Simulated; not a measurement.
# SiO2: the band gap up the ladder of functionals, part 3 of 4

Plane waves, PAW; the cell is fixed at the r2SCAN geometry. The steps go on from the part before.

**8. G0W0 on PBE**

input.yaml

```yaml
crystal:
  lattice:
    - [5.0355478357, 0.0, 0.0]
    - [-2.5177739179, 4.3609123477, 0.0]
    - [0.0, 0.0, 8.5652423455]
  atoms:
    - { symbol: Si, position: [0.6666666667, 0.3333333333, 0.9370353742] }
    - { symbol: Si, position: [0.6666666667, 0.3333333333, 0.5629646258] }
    - { symbol: Si, position: [0.3333333333, 0.6666666667, 0.0629646258] }
    - { symbol: Si, position: [0.3333333333, 0.6666666667, 0.4370353742] }
    - { symbol: O, position: [0.0, 0.4131834325, 0.0] }
    - { symbol: O, position: [0.4131834325, 0.4131834325, 0.5] }
    - { symbol: O, position: [0.5868165675, 0.0, 0.5] }
    - { symbol: O, position: [0.5868165675, 0.5868165675, 0.0] }
    - { symbol: O, position: [0.0, 0.5868165675, 0.5] }
    - { symbol: O, position: [0.6666666667, 0.3333333333, 0.75] }
    - { symbol: O, position: [0.3333333333, 0.6666666667, 0.25] }
    - { symbol: O, position: [0.4131834325, 0.0, 0.0] }
kpoints:
  mp_grid: { grid: [6, 6, 2] }
hamiltonian:
  xc: pbe
scf:
  occupations: { method: fixed }
gw:
  n_empty_bands: 1031
  ecut_chi: 180
  qp_bands: [v2, c2]
  qp_kpoints: band_edges
  screening: { model: contour_deformation }
```

Started as:

```bash
$ dft run input.yaml --threads 8 --pin off --max-ram 20275MiB --backend cpu --events-out ev --progress --plain --runs-dir out
```

Standard output:

```text
Warning: RAYON_NUM_THREADS=8 ignored (pool sized by the plan → 8); use --threads N
Engine: dft, x86_64-unknown-linux-gnu
Pseudopotentials: kind: paw
Pseudopotential: Si, paw, valence charge 4, recommended cutoff 420 eV (normal), Si.paw
Pseudopotential: O, paw, valence charge 6, recommended cutoff 420 eV (normal), O.paw
Functional definition: PBE
  parameter kappa = 0.804
  parameter beta = 0.06672455060314922
  exchange = pbe_x(kappa = kappa, mu = beta*pi^2/3)
  correlation = pbe_c(beta = beta)
Crystal: 12 atoms, lattice volume = 188.089 Å³
Basis set: ecut = 420 eV, 3719 PW (Γ)
Bands: 44, of which v1, the nominal top of the filled ones, is band 32 counted from 1 (31 counted from 0)
Symmetry: 12 space group operations
Space group: P6322 (ITA 182), of the structure as read, at distance tolerance 5.7e-5 Å
k-points: 14 of 72
Non-local potential: Si, projectors of the file, l = 0: 2, l = 1: 2, l = 2: 2
Non-local potential: O, projectors of the file, l = 0: 2, l = 1: 2, l = 2: 1
PAW form: soft (Blöchl's): semilocal exchange-correlation on the pseudo side does not see the compensation charge
PAW one-centre angular grid: Si, 110 points (default); XC on 64 Gauss nodes
PAW one-centre angular grid: O, 110 points (default); XC on 64 Gauss nodes
Initial density: superposition of atomic densities (neutral atoms: chi_scale 0, normalization atom), corrected by the library's trained network
Initial wavefunctions: pseudopotential atomic-orbital guess
Functional: x = pbe(κ = 0.804, μ = 0.2195149727645171), c = pbe(β = 0.06672455060314922)
SCF iter   1: F=—  HF=-7096.283818 eV  |F-HF|=—  |Δ(HF+E_count)|=         —  Δρ=1.11e-3  dr2=1.28e-3  ethr=1.77e-3  ⟨swp⟩=4.5  Hψ=2638  notcnv=0  defer=129
preconditioner: auto → Resta (q_TF=auto, 2.280 Å⁻¹)  ε∞=2.7  [insulator: Δε(μ)=5.613 eV  Ē_g=16.614 eV  n_scr=36 (ndim 8)  ℏωp=21.7 eV  f_vac=0.280  ε∞_Penn≈2.7]
SCF iter   2: F=—  HF=-7096.286054 eV  |F-HF|=—  |Δ(HF+E_count)|=   2.24e-3  Δρ=4.78e-4  dr2=1.26e-4  ethr=2.00e-6  ⟨swp⟩=2.6  Hψ=1183  notcnv=0  defer=140
SCF iter   3: F=—  HF=-7096.286607 eV  |F-HF|=—  |Δ(HF+E_count)|=   5.53e-4  Δρ=2.26e-4  dr2=3.25e-5  ethr=1.97e-7  ⟨swp⟩=2.0  Hψ=922  notcnv=0  defer=140
SCF iter   4: F=—  HF=-7096.286811 eV  |F-HF|=—  |Δ(HF+E_count)|=   2.04e-4  Δρ=2.43e-5  dr2=7.66e-7  ethr=5.08e-8  ⟨swp⟩=2.0  Hψ=1030  notcnv=0  defer=140
SCF iter   5: F=—  HF=-7096.286811 eV  |F-HF|=—  |Δ(HF+E_count)|=   8.87e-7  Δρ=9.47e-6  dr2=1.38e-7  ethr=1.20e-9  ⟨swp⟩=2.0  Hψ=890  notcnv=0  defer=140
SCF iter   6: F=-7096.286812 eV  HF=-7096.286812 eV  |F-HF|=4.66e-8  |Δ(HF+E_count)|=   1.03e-7  Δρ=6.77e-6  dr2=6.65e-8  ethr=1.56e-10  ⟨swp⟩=13.9  Hψ=3064  notcnv=0
SCF 1 converged in 6 iterations: F = -7096.286812 eV  dr2 = 6.65e-8
NSCF: frozen V_eff on 14 k-points
G₀W₀ screening: q 1/14
G₀W₀ screening: q 2/14 (q-point 11)
G₀W₀ screening: q 3/14 (q-point 12)
```

Wall time 9.9 min (8 threads of an x86-64 CPU, shared host).

The run was cut off at its time limit, and its values are not used.

**9. Single point with DDH-PBE0**

Changes to input.yaml since step 8:

```diff
@@ -18,13 +18,31 @@
     - { symbol: O, position: [0.4131834325, 0.0, 0.0] }
+  host: atoms
 kpoints:
   mp_grid: { grid: [6, 6, 2] }
+  band_path:
+    path:
+      - [0.0, 0.0, 0.0]
+      - [0.5, 0.0, 0.0]
+      - [0.3333333333, 0.3333333333, 0.0]
+      - [0.0, 0.0, 0.5]
+      - [0.5, 0.0, 0.5]
+      - [0.3333333333, 0.3333333333, 0.5]
+      - [0.0, 0.0, 0.2]
+      - [0.0, 0.0, 0.05]
+    npoints: 1
 hamiltonian:
-  xc: pbe
+  xc:
+    exchange: pbe
+    correlation: pbe
+    exx: { coeff: inverse_dielectric }
 scf:
   occupations: { method: fixed }
-gw:
-  n_empty_bands: 1031
-  ecut_chi: 180
-  qp_bands: [v2, c2]
-  qp_kpoints: band_edges
-  screening: { model: contour_deformation }
+  n_extra_bands: 7
+output:
+  forces: true
+  stress: true
+  eigenvalues: true
+  write_density: true
+  write_potential: true
+  elf: true
+  volumetric_format: npy
```

Started as:

```bash
$ dft run input.yaml --threads 8 --pin off --max-ram 20275MiB --backend cpu --events-out ev --progress --plain --runs-dir out
```

Standard output:

```text
Warning: output.stress: scf.convergence.dr2_threshold = 1e-7 eV (the SCF's general default) is looser than the 1.2e-9 eV advised for a printed stress (1e-10 eV for each atom of the cell: 12). What an SCF threshold leaves in a stress goes as its square root, and in the free energy as the threshold itself, and one threshold admits the most on a small cell: of the crystals measured, under no hybrid functional and no lock of the moments, on runs that ended without the residual-converged pass, on stresses that held no estimate of that error, the worst erred by over 100 MPa in a component at 1e-7 eV an atom and by under 5 at 1e-10. Set scf.convergence.dr2_threshold to 1.2e-9 eV or tighter. The threshold is an SCF's pass mark: one that does not reach it within its budget of iterations ends unconverged, or closes short of it on a stop that the run arms, and scf.convergence.dr2_threshold's page says what that costs each kind of run
Warning: output.stress: scf.exx.energy_threshold = 1e-6 eV is looser than the 1.2e-7 eV advised for a stress under a hybrid functional (1e-8 eV for each atom of the cell: 12). Every SCF of the exchange loop can meet its threshold on dr2 while the loop round them stops early: no threshold on dr2 bounds what that leaves in the stress. Set scf.exx.energy_threshold to 1.2e-7 eV or tighter. The threshold is the loop's pass mark: a loop that does not reach it within its budget of cycles ends unconverged, and scf.exx.energy_threshold's page has the law
Warning: RAYON_NUM_THREADS=8 ignored (pool sized by the plan → 8); use --threads N
scf.n_extra_bands = 7 over 32 filled bands (N_el = 64.0): the run solves 39 bands
the fraction of exact exchange is that of a crystal of Si4O8
[... 4 set-up lines as earlier in the session ...]
Functional definition: unnamed
  parameter a_1 = 0.25
  exchange = (1 - a_1)*pbe_x + a_1*exact_x
[... 1 set-up line as earlier in the session ...]
  a weight of exact exchange comes from the crystal, and the text's number only plans the run
Solving k-mesh 6×6×4 for the fraction of exact exchange
ε∞ on k-mesh 6×6×4 of a primitive cell, without crystal.supercell, crystal.defects and total_charge: xx 2.1573, yy 2.1573, zz 2.1735; 3/Tr ε∞, of that cell with its empty space = 0.4623845007724216; k-mesh period / interband length 30.44, judged at a direct gap of 5.648 eV
davidson cushion auto → on  (no smearing: the cushion is to keep the highest requested band from converging to the state above it; pin scf.eigensolver.cushion to override)
Crystal: 12 atoms, lattice volume = 188.089 Å³
Basis set: ecut = 420 eV, 3719 PW (Γ), exchange–correlation on 72×72×120 points (8 copies of the dense FFT grid, shifted against one another)
Bands: 39, of which v1, the nominal top of the filled ones, is band 32 counted from 1 (31 counted from 0)
[... 2 set-up lines as earlier in the session ...]
k-points: 14 of 72
[... 9 set-up lines as earlier in the session ...]
Functional: x = pbe(κ = 0.804, μ = 0.2195149727645171), c = pbe(β = 0.06672455060314922), warm-up for x = 0.5376154992275783 pbe(κ = 0.804, μ = 0.2195149727645171) + 0.4623845007724216 exact, c = pbe(β = 0.06672455060314922)
SCF iter   1: F=—  HF=-7096.280193 eV  |F-HF|=—  |Δ(HF+E_count)|=         —  Δρ=9.97e-4  dr2=9.08e-4  ethr=1.77e-3  ⟨swp⟩=2.0  Hψ=4272  notcnv=0
preconditioner: auto → none  [insulator: Δε(μ)=5.614 eV  Ē_g=15.857 eV  n_scr=36 (ndim 8)  ℏωp=21.7 eV  f_vac=0.280]
SCF iter   2: F=-7096.282546 eV  HF=-7096.281897 eV  |F-HF|=6.49e-4  |Δ(HF+E_count)|=   1.70e-3  Δρ=4.86e-4  dr2=1.34e-4  ethr=1.42e-6  ⟨swp⟩=5.8  Hψ=1935  notcnv=0
SCF 1 stopped early in 2 iterations: F = -7096.282546 eV  dr2 = 1.34e-4
[... 2 set-up lines as earlier in the session ...]
Functional: x = 0.5376154992275783 pbe(κ = 0.804, μ = 0.2195149727645171) + 0.4623845007724216 exact, c = pbe(β = 0.06672455060314922)
Frozen-core exchange: fock
SCF iter   1: F=—  HF=-7101.842111 eV  |F-HF|=—  |Δ(HF+E_count)|=         —  Δρ=9.86e-3  dr2=1.27e-1  ethr=2.09e-6  ⟨swp⟩=8.9  Hψ=3122  notcnv=0
preconditioner: auto → none  [insulator: Δε(μ)=10.299 eV  Ē_g=21.774 eV  n_scr=36 (ndim 8)  ℏωp=21.7 eV  f_vac=0.280]
SCF iter   2: F=—  HF=-7101.789226 eV  |F-HF|=—  |Δ(HF+E_count)|=   5.29e-2  Δρ=5.11e-3  dr2=3.81e-2  ethr=2.09e-6  ⟨swp⟩=4.9  Hψ=2253  notcnv=0
SCF iter   3: F=—  HF=-7101.917857 eV  |F-HF|=—  |Δ(HF+E_count)|=   1.29e-1  Δρ=2.81e-3  dr2=1.63e-2  ethr=2.09e-6  ⟨swp⟩=5.4  Hψ=2389  notcnv=0
iter 4 solved again at ethr=1.49e-7 eV; its pass at ethr=2.09e-6 eV (dr2=9.52e-5 eV) is discarded
SCF iter   4: F=—  HF=-7101.911622 eV  |F-HF|=—  |Δ(HF+E_count)|=   6.23e-3  Δρ=2.81e-4  dr2=9.43e-4  ethr=1.49e-7  ⟨swp⟩=2.1  Hψ=3366  notcnv=0
SCF iter   5: F=—  HF=-7101.916966 eV  |F-HF|=—  |Δ(HF+E_count)|=   5.34e-3  Δρ=5.58e-4  dr2=5.91e-4  ethr=1.49e-7  ⟨swp⟩=6.9  Hψ=2432  notcnv=0  defer=6
SCF iter   6: F=—  HF=-7101.916760 eV  |F-HF|=—  |Δ(HF+E_count)|=   2.06e-4  Δρ=3.39e-5  dr2=7.33e-5  ethr=1.49e-7  ⟨swp⟩=4.0  Hψ=2100  notcnv=0
SCF iter   7: F=-7101.917072 eV  HF=-7101.917137 eV  |F-HF|=6.50e-5  |Δ(HF+E_count)|=   3.77e-4  Δρ=1.87e-4  dr2=6.16e-5  ethr=1.96e-9  ⟨swp⟩=8.1  Hψ=2860  notcnv=0  defer=28
SCF 2 stopped early in 7 iterations: F = -7101.917072 eV  dr2 = 6.16e-5
  Residual-converged pass: ⟨swp⟩=3.0  Hψ=1453  notcnv=0  max |occ|·‖R‖ = 6.2e-6 eV (tolerance 6.7e-6 eV)  dr2=6.18e-5  dr2_onsite=3.36e-6  max |Δocc| = 0.0e0
hybrid outer 1: dexx = +1.732e-1 eV, tail = 5.67e-4 eV
Frozen-core exchange: fock
SCF iter   1: F=—  HF=-7101.918324 eV  |F-HF|=—  |Δ(HF+E_count)|=         —  Δρ=9.87e-5  dr2=7.80e-6  ethr=4.43e-6  ⟨swp⟩=4.3  Hψ=1297  notcnv=0
preconditioner: auto → none  [insulator: Δε(μ)=10.313 eV  Ē_g=21.733 eV  n_scr=36 (ndim 8)  ℏωp=21.7 eV  f_vac=0.294]
SCF iter   2: F=—  HF=-7101.918344 eV  |F-HF|=—  |Δ(HF+E_count)|=   2.01e-5  Δρ=3.27e-5  dr2=8.01e-7  ethr=7.23e-9  ⟨swp⟩=6.4  Hψ=2284  notcnv=0  defer=11
SCF iter   3: F=—  HF=-7101.918345 eV  |F-HF|=—  |Δ(HF+E_count)|=   1.13e-6  Δρ=1.62e-5  dr2=1.53e-7  ethr=1.10e-9  ⟨swp⟩=6.4  Hψ=1789  notcnv=0  defer=22
SCF iter   4: F=—  HF=-7101.918346 eV  |F-HF|=—  |Δ(HF+E_count)|=   1.85e-7  Δρ=7.22e-6  dr2=6.23e-8  ethr=2.23e-10  ⟨swp⟩=6.1  Hψ=1793  notcnv=0  defer=22
SCF iter   5: F=-7101.918346 eV  HF=-7101.918346 eV  |F-HF|=1.84e-9  |Δ(HF+E_count)|=   2.70e-8  Δρ=1.63e-6  dr2=2.74e-9  ethr=9.59e-11  ⟨swp⟩=5.7  Hψ=1619  notcnv=0  defer=32
SCF 3 converged in 5 iterations: F = -7101.918346 eV  dr2 = 2.74e-9
  Residual-converged pass: ⟨swp⟩=3.1  Hψ=1550  notcnv=0  max |occ|·‖R‖ = 9.1e-7 eV (tolerance 1.1e-6 eV)  dr2=2.55e-9  dr2_onsite=2.29e-10  max |Δocc| = 0.0e0
hybrid outer 2: dexx = +1.399e-5 eV, tail = 4.52e-7 eV, Δε = 9.06e-3 eV (about 3.33e-4 eV left of the loop's levels), ΔF = 1.43e-2 eV/Å (tail 2.43e-3)
Frozen-core exchange: fock
SCF iter   1: F=—  HF=-7101.918349 eV  |F-HF|=—  |Δ(HF+E_count)|=         —  Δρ=1.07e-5  dr2=8.07e-8  ethr=3.53e-9  ⟨swp⟩=6.0  Hψ=1470  notcnv=0
preconditioner: auto → none  [insulator: Δε(μ)=10.311 eV  Ē_g=21.731 eV  n_scr=36 (ndim 8)  ℏωp=21.7 eV  f_vac=0.294]
SCF iter   2: F=-7101.918349 eV  HF=-7101.918349 eV  |F-HF|=2.47e-9  |Δ(HF+E_count)|=   5.83e-9  Δρ=3.49e-6  dr2=6.99e-9  ethr=1.22e-10  ⟨swp⟩=5.6  Hψ=1699  notcnv=0  defer=22
SCF 4 converged in 2 iterations: F = -7101.918349 eV  dr2 = 6.99e-9
  Residual-converged pass: ⟨swp⟩=3.0  Hψ=1466  notcnv=0  max |occ|·‖R‖ = 1.9e-6 eV (tolerance 2.0e-6 eV)  dr2=6.99e-9  dr2_onsite=5.58e-10  max |Δocc| = 0.0e0
hybrid outer 3: dexx = +2.710e-8 eV, tail = 1.60e-8 eV, Δε = 1.43e-4 eV (about 3.26e-5 eV left of the loop's levels), ΔF = 1.45e-4 eV/Å (tail 2.45e-4)
NSCF: frozen V_eff on 8 k-points
WARN: The input density's exchange-correlation potential varies sharply where the density is thin. Do not read a vacuum level from v_tot or v_xc, or from such a field of the output density. On a cell that repeats whose density bears no net charge and no dipole along the vacuum's axis use v_es (v_loc + v_h of the components); under efield.dipole_correction with no amplitude use v_es + v_field, which holds any external_charges[].barrier, or the levels of the report's work_function block, which leave it out; under a non-zero efield.amplitude the vacuum is tilted and has no level; on a cell that repeats and bears such a dipole with no correction it is tilted too, and efield.dipole_correction with no amplitude gives each side of its ramp a level where efield: is served; in a cell that repeats whose density bears a net charge (total_charge, or a fill off its count) it is curved and has none; of a slab under crystal.periodic whose density bears no net charge use v_es, which has a level on each side, short of where the two are joined; of another it falls or rises all the way out and has none; of a slab beside external_charges read slab_vacuum_level instead, which it has where they leave it neutral. The grid or the basis barely resolves most such structure, and the values can differ between equally converged runs; as a rule a tighter scf.convergence.dr2_threshold does not remove it. Where the density itself ripples (under the LDA too) a higher basis.ecutwfc lessens it. The files hold the spikes' plane waves up to the density's cutoff. Files: v_tot and the like, and their columns of v_z.tsv (output.write_potential); v_xc and the like, and their columns of v_comp_z.tsv (output.write_potential_components); where files of the output density stand in their place, no point of their own thin density is over the threshold below, and this is of outcome.potential() and, of a run that writes arrays (npy), the arrays of these names. Measured: with its Gaussian average of σ = 0.25 Å subtracted twice, the exchange-correlation potential is over 0.1 eV at 52 of the grid points where the equally averaged density (valence and model cores) is under 1e-3 e/Å³, and 6.35 eV at the most among them, at an averaged density of 8.5e-4 e/Å³. See output.write_potential in the manual, Limitations
hybrid SCF converged: 3 outer / 14 inner (+2 warm-up), last move |dexx| = 2.71e-8 eV, tail = 1.60e-8 eV
Stability not checked: this state was not tested for a lower state beside it, because the functional holds exact exchange (a hybrid, or Hartree-Fock), whose exchange loop this test does not read (fock_operator; see scf.lower_state_search)
Free energy (F): -7101.918349 eV
Frozen-core exchange: fock
Harris-Foulkes:  -7101.918349 eV  (|F-HF|=2.47e-9)
Internal energy: -7101.918349 eV  (E = F + TS)
E sigma→0 (E₀):  -7101.918349 eV
Fermi energy:    -2.551284 eV
--- Per-component energies (eV) ---
  E_band       = -665.323978
  E_kinetic    = 1627.087638
  E_local      = -4929.171632  (includes V_loc(G=0)·N_el)
  E_nonlocal   = 462.305910
  E_hartree    = 1854.320701
  E_xc         = -472.692651
  E_vxc        = -549.182699  (∫ρ·V_xc dr)
  E_exx        = -391.878497  (= α·E_x^exact, valence–valence)
  E_paw        = -3285.769238  (= ΣΔE_a)
  E_vpaw       = -201.267657  (= ΣTr[D̂ρ^β])
  E_aug_tail   = 0.020683  (compensation charges beyond the density's cutoff)
  E_ewald      = -1965.352459
  E_core_change = -0.788803  (= ΣΔE_core)
  E_smearing   = -0.000000  (= −TS)
  E_closure    = 0.000000  (closes the sum)
  Σ components = -7101.918349   (vs F -7101.918349, Δ=-1.82e-12)
--- Forces (eV/Å), atoms counted from 1 ---
  atom   1  Si     0.00000000    -0.00000000    -0.00712798
  atom   2  Si     0.00000000    -0.00000000     0.00712798
  atom   3  Si    -0.00000000     0.00000000     0.00712798
  atom   4  Si     0.00000000     0.00000000    -0.00712798
  atom   5  O     -0.14693878     0.25450543     0.00000000
  atom   6  O      0.14693878     0.25450543    -0.00000000
  atom   7  O     -0.29387755    -0.00000000    -0.00000000
  atom   8  O     -0.14693878    -0.25450543    -0.00000000
  atom   9  O      0.14693878    -0.25450543     0.00000000
  atom  10  O      0.00000000    -0.00000000     0.00000000
  atom  11  O      0.00000000     0.00000000     0.00000000
  atom  12  O      0.29387755     0.00000000    -0.00000000
  max |Σ_I F_I| component: 5.67e-17 eV/Å
--- Stress (GPa, compression-positive) ---
       -3.585912       0.000000       0.000000
        0.000000      -3.585912       0.000000
       -0.000000       0.000000      -3.621966
  P = ⅓ Tr σ = -3.5979 GPa (-35.979 kbar)
--- Band table (eV; the first three rows and the last of 14) ---
  k-point 0: bands = ["-24.8523", "-24.4057", "-23.3167", "-22.6208", "-22.5944", "-22.5944", "-22.5829", "-22.5829", "-13.0869", "-11.6877", "-9.5401", "-8.7924", "-8.7516", "-8.7516", "-8.5229", "-8.5229", "-5.8733", "-5.4449", "-5.4449", "-5.0044", "-5.0044", "-4.6417", "-4.6351", "-4.6351", "-4.4931", "-4.4931", "-3.4387", "-3.3926", "-3.3926", "-3.3770", "-2.5696", "-2.5696", "7.7602", "10.3816", "10.4508", "11.5289", "12.1852", "12.1852", "12.7407"]
  k-point 1: bands = ["-24.6707", "-24.6707", "-22.9309", "-22.9309", "-22.5906", "-22.5906", "-22.5867", "-22.5867", "-12.4890", "-12.4890", "-9.0631", "-9.0631", "-8.7540", "-8.7540", "-8.5162", "-8.5162", "-5.3147", "-5.3147", "-5.2784", "-5.2784", "-5.2568", "-5.2568", "-4.5376", "-4.5376", "-4.5164", "-4.5164", "-3.4015", "-3.4015", "-3.2146", "-3.2146", "-2.7051", "-2.7051", "8.5882", "8.5882", "11.9207", "11.9207", "12.1963", "12.1963", "12.3248"]
  k-point 2: bands = ["-24.7708", "-24.3161", "-23.4124", "-22.7189", "-22.6238", "-22.6107", "-22.6020", "-22.5897", "-12.8784", "-11.4851", "-9.8235", "-8.8504", "-8.7705", "-8.6067", "-8.4121", "-8.3667", "-5.8830", "-5.5236", "-5.4373", "-5.0978", "-4.9729", "-4.8068", "-4.7148", "-4.6270", "-4.4599", "-4.4375", "-3.7926", "-3.5156", "-3.3442", "-3.2301", "-2.7161", "-2.5797", "8.1328", "10.5146", "10.8390", "11.5674", "12.0700", "12.2550", "12.5067"]
  k-point 13: bands = ["-24.1205", "-24.1205", "-23.5951", "-23.5951", "-22.6370", "-22.6370", "-22.6295", "-22.6295", "-11.4121", "-11.4121", "-9.9608", "-9.9608", "-8.2916", "-8.2916", "-8.0674", "-8.0674", "-5.9308", "-5.9308", "-5.6715", "-5.6715", "-5.0578", "-5.0578", "-4.8337", "-4.8337", "-4.0910", "-4.0910", "-3.8561", "-3.8561", "-3.2824", "-3.2824", "-3.1398", "-3.1398", "11.0195", "11.0195", "11.2405", "11.2405", "11.3399", "11.3399", "12.8886"]
```

It took 1.7 min on 8 threads of an x86-64 CPU, shared host; peak memory 3.8 GiB.

Band energies at the special points (eV, zero at the top of v, the last band that the electrons fill by count):

| point | v−1 | v | c | c+1 |
| --- | --- | --- | --- | --- |
| Γ | -0.08 | -0.08 | 10.25 | 12.87 |
| M | -0.69 | -0.06 | 12.75 | 12.96 |
| K | -0.88 | -0.18 | 13.43 | 13.52 |
| A | -0.21 | -0.21 | 11.08 | 11.08 |
| L | -0.42 | -0.42 | 13.19 | 13.19 |
| H | -0.65 | -0.65 | 13.51 | 13.51 |

Gap with DDH-PBE0: 10.25 eV, valence top at (0.00, 0.00, 0.20), conduction bottom at Γ. Least direct gap: 10.30 eV. The share of exact exchange came out as 0.462, the inverse of the dielectric constant.

Density in a lattice plane of the grid's cell (edges 5.04 and 8.57 Å, at 0.333 of the third edge), which holds Si and O.

Ten even steps from '0' (0.00 e/Å³) to '9' (6.94 e/Å³):
```
31000000000013
00000000000000
00000000011000
00000000254100
00000000498200
00000000254100
00000000011000
00000000000000
00001321000000
00003652000000
00001321000000
00000000000000
00000000000000
00000000000000
00000000000000
00000000000000
00000000000000
00000000000000
31000000000013
62000000000126
```
Columns run along the first of these edges and rows up along the second, over one cell in 14 and 20 even steps from the bottom left corner. Atoms in the plane (fractional): Si at (0.67, 0.94), Si at (0.67, 0.56), O at (0.67, 0.75).

ELF in the same plane.

Ten even steps from '0' (0.00) to '9' (0.84):
```
99600244121699
87300111111257
22100013798511
00000038989951
00000159946983
00000027999972
00012102799620
00058874111111
20279999421243
20289889611344
20279998511233
00037886200011
00001232000000
01100000000000
01221000000000
00110000000000
20000000000023
86200111000378
99510232212699
89710344201898
```
Columns run along the first of these edges and rows up along the second, over one cell in 14 and 20 even steps from the bottom left corner. Atoms in the plane (fractional): Si at (0.67, 0.94), Si at (0.67, 0.56), O at (0.67, 0.75).

Both are smooth fields of the valence electrons: close to the nuclei they are not physical.

The highest ELF values outside the cores: 0.86 on the O–Si line, 0.7 Å from O; 0.86 in the shell around O, 0.7 Å from O; 0.86 beside O, off the lines to its neighbours, 0.7 Å from O.

(Part 3 of 4 ends here.)
